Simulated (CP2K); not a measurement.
# C8H8O (acetophenone), step by step, part 3 of 3

CP2K 2026.2. Earlier steps stand in the parts before.

**4. The doublet cation: a structure relaxation at MNDO (run 3)**

mol.inp

```
&GLOBAL
    PROJECT_NAME mol
    RUN_TYPE GEO_OPT
    PRINT_LEVEL LOW
&END GLOBAL

&MOTION
    &GEO_OPT
        OPTIMIZER BFGS
        MAX_ITER 100
        MAX_FORCE 4.5E-04
        RMS_FORCE 3.0E-04
    &END GEO_OPT
    &PRINT
        &TRAJECTORY
            &EACH
                GEO_OPT 1
            &END EACH
        &END TRAJECTORY
        &FORCES ON
            &EACH
                GEO_OPT 1
            &END EACH
        &END FORCES
        &RESTART OFF
        &END RESTART
        &RESTART_HISTORY OFF
        &END RESTART_HISTORY
    &END PRINT
&END MOTION

&FORCE_EVAL
    METHOD Quickstep
    &DFT
        CHARGE 1
        MULTIPLICITY 2
        UNRESTRICTED_KOHN_SHAM T
        &QS
            METHOD MNDO
            EPS_DEFAULT 1.0E-10
            &SE
                &COULOMB
                    CUTOFF [angstrom] 50
                    RC_RANGE [angstrom] 0
                &END COULOMB
                &EXCHANGE
                    CUTOFF [angstrom] 50
                    RC_RANGE [angstrom] 0
                &END EXCHANGE
            &END SE
        &END QS
        &POISSON
            PERIODIC NONE
            POISSON_SOLVER ANALYTIC
        &END POISSON
        &SCF
            SCF_GUESS ATOMIC
            EPS_SCF 1.0E-07
            MAX_SCF 80
            ADDED_MOS 4
            &DIAGONALIZATION
                ALGORITHM STANDARD
            &END DIAGONALIZATION
            &MIXING
                METHOD DIRECT_P_MIXING
                ALPHA 0.4
            &END MIXING
        &END SCF
        &PRINT
            &MOMENTS
                PERIODIC F
                REFERENCE COM
                MAX_MOMENT 1
            &END MOMENTS
            &MULLIKEN OFF
            &END MULLIKEN
            &HIRSHFELD OFF
            &END HIRSHFELD
        &END PRINT
    &END DFT
    &SUBSYS
        &CELL
            ABC [angstrom] 14.9 10.7 12.3
            PERIODIC NONE
        &END CELL
        &COORD
            C      9.813560     4.582584     4.793427
            C      8.970413     4.517425     6.068162
            O      9.448455     3.995578     7.074061
            C      7.574644     5.087156     6.084902
            C      6.995527     5.709883     4.951130
            C      5.692688     6.234886     4.988873
            C      4.928383     6.152725     6.165001
            C      5.480908     5.540497     7.301389
            C      6.784833     5.015211     7.262127
            H      9.983096     5.635265     4.490034
            H      9.311993     4.045373     3.963610
            H     10.809543     4.115699     4.933374
            H      7.545283     5.800686     4.013147
            H      5.275059     6.707797     4.099327
            H      3.917634     6.560416     6.194235
            H      4.898353     5.470732     8.220739
            H      7.171620     4.548054     8.170249
        &END COORD
        &TOPOLOGY
            &CENTER_COORDINATES
            &END CENTER_COORDINATES
        &END TOPOLOGY
    &END SUBSYS
&END FORCE_EVAL
```

Command:

```sh
$ OMP_NUM_THREADS=1 cp2k.psmp -i mol.inp -o mol.out
```

Log:

```text
CP2K| version string:                                       CP2K version 2026.2
 CP2K| Input file name                                                   mol.inp

 GLOBAL| Basis set file name                                           BASIS_SET
 GLOBAL| Potential file name                                           POTENTIAL
 GLOBAL| Coordinate file name                                      __STD_INPUT__
 GLOBAL| Method name                                                        CP2K
 GLOBAL| Project name                                                        mol
 GLOBAL| Run type                                                        GEO_OPT
 GLOBAL| FFT library                                                       FFTW3
 GLOBAL| Diagonalization library                                       ScaLAPACK
 GLOBAL| Global print level                                                  LOW
 GLOBAL| Total number of message passing processes                             1
 GLOBAL| Number of threads for this process                                    1
 GLOBAL| CPU model name                                                  UNKNOWN

 GENERATE|  Preliminary Number of Bonds generated:                             0
 GENERATE|  Achieved consistency in connectivity generation.

                                   2008 - 2015

 SEMIEMPIRICAL|                             Coulomb Integral cutoff/taper values
 SEMIEMPIRICAL| Cutoff [a.u.]                                             94.486
 SEMIEMPIRICAL| Taper  [a.u.]                                             94.486
 SEMIEMPIRICAL| Range  [a.u.]                                              0.000

 SEMIEMPIRICAL|                            Exchange Integral cutoff/taper values
 SEMIEMPIRICAL| Cutoff [a.u.]                                             94.486
 SEMIEMPIRICAL| Taper  [a.u.]                                             94.486
 SEMIEMPIRICAL| Range  [a.u.]                                              0.000

 TOTAL NUMBERS AND MAXIMUM NUMBERS

  Total number of            - Atomic kinds:                                   3
                             - Atoms:                                         17
                             - Shell sets:                                    26
                             - Shells:                                        26
                             - Primitive Cartesian functions:                156
                             - Cartesian basis functions:                     44
                             - Spherical basis functions:                     44

  Maximum angular momentum of the orbital basis functions:                     1

 SCF PARAMETERS         Density guess:                                    ATOMIC
                        --------------------------------------------------------
                        max_scf:                                              80
                        max_scf_history:                                       0
                        max_diis:                                              4
                        --------------------------------------------------------
                        eps_scf:                                        1.00E-07
                        eps_scf_history:                                0.00E+00
                        eps_diis:                                       1.00E-01
                        eps_eigval:                                     1.00E-05
                        --------------------------------------------------------
                        level_shift [a.u.]:                             0.000000
                        added MOs                                         4    4
                        --------------------------------------------------------
                        Mixing method:                           DIRECT_P_MIXING
                        --------------------------------------------------------
                        No outer SCF

 BFGS| Use rational function optimization for step estimation:                NO
 BFGS| Use model Hessian for initial guess:                                  YES
 BFGS| Restart Hessian:                                                       NO
 BFGS| Trust radius:                                                       0.472

 *******************************************************************************
 ***                     STARTING GEOMETRY OPTIMIZATION                      ***
 ***                                   BFGS                                  ***
 *******************************************************************************

 Extrapolation method: initial_guess

 Spin 1

 Number of electrons:                                                         23
 Number of occupied orbitals:                                                 23
 Number of molecular orbitals:                                                27

 Spin 2

 Number of electrons:                                                         22
 Number of occupied orbitals:                                                 22
 Number of molecular orbitals:                                                26

 Number of orbital functions:                                                 44
 Number of independent orbital functions:                                     44

 SCF WAVEFUNCTION OPTIMIZATION

  Step     Update method      Time    Convergence         Total energy    Change
  ------------------------------------------------------------------------------
     1 P_Mix/Diag. 0.40E+00    0.0     0.39887370       -38.4224341338 -3.84E+01
     2 P_Mix/Diag. 0.40E+00    0.0     0.24602874       -43.3292927146 -4.91E+00
     3 P_Mix/Diag. 0.40E+00    0.0     0.14965115       -46.9091049941 -3.58E+00
     4 P_Mix/Diag. 0.40E+00    0.0     0.09075210       -49.2945955842 -2.39E+00
     5 DIIS/Diag.  0.58E-02    0.0     0.09731671       -50.8144698894 -1.52E+00
     6 DIIS/Diag.  0.27E-02    0.0     0.01074312       -53.2300728981 -2.42E+00
     7 DIIS/Diag.  0.35E-02    0.0     0.01038848       -53.2293578844  7.15E-04
     8 DIIS/Diag.  0.48E-02    0.0     0.05282382       -53.2289480811  4.10E-04
     9 DIIS/Diag.  0.47E-02    0.0     0.01677993       -53.2303438128 -1.40E-03
    10 DIIS/Diag.  0.56E-03    0.0     0.00204505       -53.2310102390 -6.66E-04
    11 DIIS/Diag.  0.50E-03    0.0     0.00335072       -53.2310280003 -1.78E-05
    12 DIIS/Diag.  0.26E-03    0.0     0.00094582       -53.2310432560 -1.53E-05
    13 DIIS/Diag.  0.18E-03    0.0     0.00124006       -53.2310451514 -1.90E-06
    14 DIIS/Diag.  0.11E-03    0.0     0.00110693       -53.2310470868 -1.94E-06
    15 DIIS/Diag.  0.43E-04    0.0     0.00050481       -53.2310483042 -1.22E-06
    16 DIIS/Diag.  0.34E-04    0.0     0.00037859       -53.2310487043 -4.00E-07
    17 DIIS/Diag.  0.33E-04    0.0     0.00053006       -53.2310489503 -2.46E-07
    18 DIIS/Diag.  0.27E-04    0.0     0.00099591       -53.2310492186 -2.68E-07
    19 DIIS/Diag.  0.13E-04    0.0     0.00041953       -53.2310495232 -3.05E-07
    20 DIIS/Diag.  0.10E-04    0.0     0.00014597       -53.2310495806 -5.75E-08
    21 DIIS/Diag.  0.75E-05    0.0     0.00009793       -53.2310495949 -1.42E-08
    22 DIIS/Diag.  0.53E-05    0.0     0.00010155       -53.2310496025 -7.59E-09
    23 DIIS/Diag.  0.31E-05    0.0     0.00012447       -53.2310496086 -6.16E-09
    24 DIIS/Diag.  0.17E-05    0.0     0.00004116       -53.2310496128 -4.17E-09
    25 DIIS/Diag.  0.14E-05    0.0     0.00002805       -53.2310496134 -5.95E-10
    26 DIIS/Diag.  0.12E-05    0.0     0.00001416       -53.2310496137 -3.30E-10
    27 DIIS/Diag.  0.11E-05    0.0     0.00001423       -53.2310496139 -1.76E-10
    28 DIIS/Diag.  0.95E-06    0.0     0.00001230       -53.2310496141 -1.85E-10
    29 DIIS/Diag.  0.77E-06    0.0     0.00000575       -53.2310496142 -1.46E-10
    30 DIIS/Diag.  0.70E-06    0.0     0.00000370       -53.2310496142 -2.30E-11
    31 DIIS/Diag.  0.62E-06    0.0     0.00000396       -53.2310496143 -3.01E-11
    32 DIIS/Diag.  0.52E-06    0.0     0.00000543       -53.2310496143 -2.98E-11
    33 DIIS/Diag.  0.46E-06    0.0     0.00000335       -53.2310496143 -2.82E-11
    34 DIIS/Diag.  0.44E-06    0.0     0.00000279       -53.2310496143 -1.73E-11
    35 DIIS/Diag.  0.40E-06    0.0     0.00000383       -53.2310496144 -1.13E-11
    36 DIIS/Diag.  0.38E-06    0.0     0.00000168       -53.2310496143  1.26E-11
    37 DIIS/Diag.  0.36E-06    0.0     0.00000094       -53.2310496143 -7.70E-12
    38 DIIS/Diag.  0.34E-06    0.0     0.00000037       -53.2310496144 -4.72E-12
    39 DIIS/Diag.  0.32E-06    0.0     0.00000050       -53.2310496144 -2.36E-12
    40 DIIS/Diag.  0.30E-06    0.0     0.00000066       -53.2310496144 -2.27E-13
    41 DIIS/Diag.  0.28E-06    0.0     0.00000041       -53.2310496144 -2.86E-12
    42 DIIS/Diag.  0.27E-06    0.0     0.00000030       -53.2310496144 -2.27E-12
    43 DIIS/Diag.  0.26E-06    0.0     0.00000029       -53.2310496144 -1.65E-12
    44 DIIS/Diag.  0.26E-06    0.0     0.00000038       -53.2310496144 -1.44E-12
    45 DIIS/Diag.  0.25E-06    0.0     0.00000032       -53.2310496144 -1.71E-12
    46 DIIS/Diag.  0.24E-06    0.0     0.00000030       -53.2310496144 -1.90E-12
    47 DIIS/Diag.  0.24E-06    0.0     0.00000030       -53.2310496144 -1.05E-12
    48 DIIS/Diag.  0.23E-06    0.0     0.00000031       -53.2310496144 -1.39E-12
    49 DIIS/Diag.  0.22E-06    0.0     0.00000029       -53.2310496144 -1.22E-12
    50 DIIS/Diag.  0.22E-06    0.0     0.00000028       -53.2310496144 -1.25E-12
    51 DIIS/Diag.  0.21E-06    0.0     0.00000028       -53.2310496144 -1.31E-12
    52 DIIS/Diag.  0.21E-06    0.0     0.00000027       -53.2310496144 -1.21E-12
    53 DIIS/Diag.  0.20E-06    0.0     0.00000026       -53.2310496144 -7.25E-13
    54 DIIS/Diag.  0.20E-06    0.0     0.00000026       -53.2310496144 -9.95E-13
    55 DIIS/Diag.  0.19E-06    0.0     0.00000025       -53.2310496144 -8.53E-13
    56 DIIS/Diag.  0.19E-06    0.0     0.00000025       -53.2310496144 -1.05E-12
    57 DIIS/Diag.  0.19E-06    0.0     0.00000024       -53.2310496144 -7.39E-13
    58 DIIS/Diag.  0.18E-06    0.0     0.00000024       -53.2310496144 -9.38E-13
    59 DIIS/Diag.  0.18E-06    0.0     0.00000023       -53.2310496144 -5.83E-13
    60 DIIS/Diag.  0.17E-06    0.0     0.00000023       -53.2310496144 -7.53E-13
    61 DIIS/Diag.  0.17E-06    0.0     0.00000022       -53.2310496144 -6.11E-13
    62 DIIS/Diag.  0.17E-06    0.0     0.00000022       -53.2310496144 -9.52E-13
    63 DIIS/Diag.  0.16E-06    0.0     0.00000021       -53.2310496144 -5.40E-13
    64 DIIS/Diag.  0.16E-06    0.0     0.00000021       -53.2310496144 -5.97E-13
    65 DIIS/Diag.  0.15E-06    0.0     0.00000020       -53.2310496144 -6.11E-13
    66 DIIS/Diag.  0.15E-06    0.0     0.00000020       -53.2310496144 -3.27E-13
    67 DIIS/Diag.  0.15E-06    0.0     0.00000019       -53.2310496144 -5.40E-13
    68 DIIS/Diag.  0.14E-06    0.0     0.00000019       -53.2310496144 -7.96E-13
    69 DIIS/Diag.  0.14E-06    0.0     0.00000019       -53.2310496144 -2.56E-13
    70 DIIS/Diag.  0.14E-06    0.0     0.00000018       -53.2310496144 -6.82E-13
    71 DIIS/Diag.  0.14E-06    0.0     0.00000018       -53.2310496144 -1.42E-13
    72 DIIS/Diag.  0.13E-06    0.0     0.00000018       -53.2310496144 -5.68E-13
    73 DIIS/Diag.  0.13E-06    0.0     0.00000017       -53.2310496144 -4.12E-13
    74 DIIS/Diag.  0.13E-06    0.0     0.00000017       -53.2310496144 -6.39E-13
    75 DIIS/Diag.  0.12E-06    0.0     0.00000016       -53.2310496144 -2.56E-13
    76 DIIS/Diag.  0.12E-06    0.0     0.00000016       -53.2310496144 -2.56E-13
    77 DIIS/Diag.  0.12E-06    0.0     0.00000016       -53.2310496144 -5.83E-13
    78 DIIS/Diag.  0.12E-06    0.0     0.00000015       -53.2310496144 -2.42E-13
    79 DIIS/Diag.  0.11E-06    0.0     0.00000015       -53.2310496144 -3.69E-13
    80 DIIS/Diag.  0.11E-06    0.0     0.00000015       -53.2310496144 -1.99E-13

  Leaving inner SCF loop after reaching    80 steps.

  Core-core repulsion energy [eV]:                           4887.38636867145306
  Core Hamiltonian energy [eV]:                             -2233.17907106532311
  Two-electron integral energy [eV]:                        -8205.39564350152250
  Electronic energy [eV]:                                   -6335.87689281608436

  Total energy [eV]:                                        -1448.49052414463199

  Atomic reference energy [eV]:                              1457.06506501105082
  Heat of formation [kcal/mol]:                               197.73362545302027

 *******************************************************************************
 *   ___                                                                       *
 *  /   \                                                                      *
 * [ABORT]                                                                     *
 *  \___/     SCF run NOT converged. To continue the calculation regardless,   *
 *    |             please set the keyword IGNORE_CONVERGENCE_FAILURE.         *
 *  O/|                                                                        *
 * /| |                                                                        *
 * / \                                                            qs_scf.F:702 *
 *******************************************************************************

 ===== Routine Calling Stack =====

            7 scf_env_do_scf
            6 qs_energies
            5 qs_forces
            4 cp_eval_at
            3 geoopt_bfgs
            2 cp_geo_opt
            1 CP2K

Program received signal SIGABRT: Process abort signal.

Backtrace for this error:
#0  0x5b07ce7ff957 in ???
#1  0x5b07ef0b4cac in __pthread_kill_implementation
#2  0x5b07ef05bfb7 in raise
#3  0x5b07ef045d37 in abort
#4  0x5b07ceed2d83 in ???
#5  0x5b07ceed4297 in ???
#6  0x5b07cfda99ab in ???
#7  0x5b07cfdb3c7b in ???
#8  0x5b07cfc2555b in ???
#9  0x5b07ceab4d13 in ???
#10  0x5b07ce8aa0cf in ???
#11  0x5b07d037f98b in ???
#12  0x5b07d10414c3 in ???
#13  0x5b07d037ed83 in ???
#14  0x5b07cf186f57 in ???
#15  0x5b07cf189d0b in ???
#16  0x5b07ce8a0db3 in ???
#17  0x5b07ce89ef13 in ???
#18  0x5b07ef046573 in __libc_start_call_main
#19  0x5b07ef046657 in __libc_start_main_impl
#20  0x5b07ce89f06f in ???
#21  0xffffffffffffffff in ???
```

Run time: 0.5 s. Hardware: 1 thread of Arm Neoverse V1, shared host.

The run stopped without converging.

**5. Summary of results**

What follows sums up all 3 parts.

| quantity | value |
| --- | --- |
| run 1, MNDO: total energy at the end | -53.56771 Eh |
| run 1, MNDO: dipole moment | 2.77 D |
| run 1, MNDO: heat of formation | -13.5 kcal/mol |
| doublet cation, run 2 | no result (not converged) |
| doublet cation, run 3 | no result (not converged) |

What this shows: The optimisation (run 1, MNDO) took 12 steps. The measured heat of formation at 298 K is -20.7 kcal/mol (CRC Handbook of Chemistry and Physics); the method is off by +7.2 kcal/mol. 2 of the 3 runs did not end normally.
